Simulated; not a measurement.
# Eu in [Xe] 4f7 6s2: an all-electron calculation

What are the levels of neutral europium, how large are its shells, and how does its energy divide?

Program: a radial shooting solver on a logarithmic mesh, Libxc functionals. Level of theory: scalar-relativistic Kohn-Sham, PBE, spin-polarised, spherical densities, finite nucleus; open shells are filled with parallel spins first. These are calculated values, not measurements, unless marked.

**1. What is computed**

```
element            : europium (Z = 63)
charge             : 0
electrons          : 63
configuration      : [Xe] 4f7 6s2
nuclear rms radius : 5.1115 fm
```

The outer shells:

Eu
```
[Xe] core
4f [↑ ][↑ ][↑ ][↑ ][↑ ][↑ ][↑ ]
6s [↑↓]
```

**2. The run**

Input:

```text
Z 63
configuration [Xe] 4f7 6s2
relativity scalar-relativistic
functional pbe,pbe
spin polarised
nucleus finite rms 5.1115 fm
c 137.035999084
```

What does the calculation give?

**Answer**, as computed:

| quantity | value |
| --- | --- |
| total energy | -10843.6049 hartree |
| exchange-correlation share of it | 2.24 % |
| −T/E | 1.0712 |
| highest occupied level | 6s down, -3.458 eV |
| most extended occupied level | 6s down, <r> = 4.37 bohr |
| radius at density 0.001 e/bohr³ | 5.26 bohr |
| maxima of the radial density | 4 |
| ionisation energy, NIST | 5.670 (exp.) eV |

**Reading.** 6 principal shells are occupied and 4 maxima appear in the radial density; where shells overlap, one shows as a shoulder or not at all. Relativity lifts −T/E to 1.071. Minus the highest eigenvalue, 3.458 eV, is 61 % of the tabulated ionisation energy (5.670 eV); the potential of a semilocal functional falls off too fast, so its top eigenvalue is too shallow. Open shells are spherical and high-spin; term and fine-structure splittings are not resolved. Spin-orbit splitting is averaged out at the scalar-relativistic level.

**Sources of the measured values.**

From NIST: ionisation energy of Eu 5.67038 eV.

Timing: the run behind this took 0.4 s of wall time on one thread (processor not recorded).
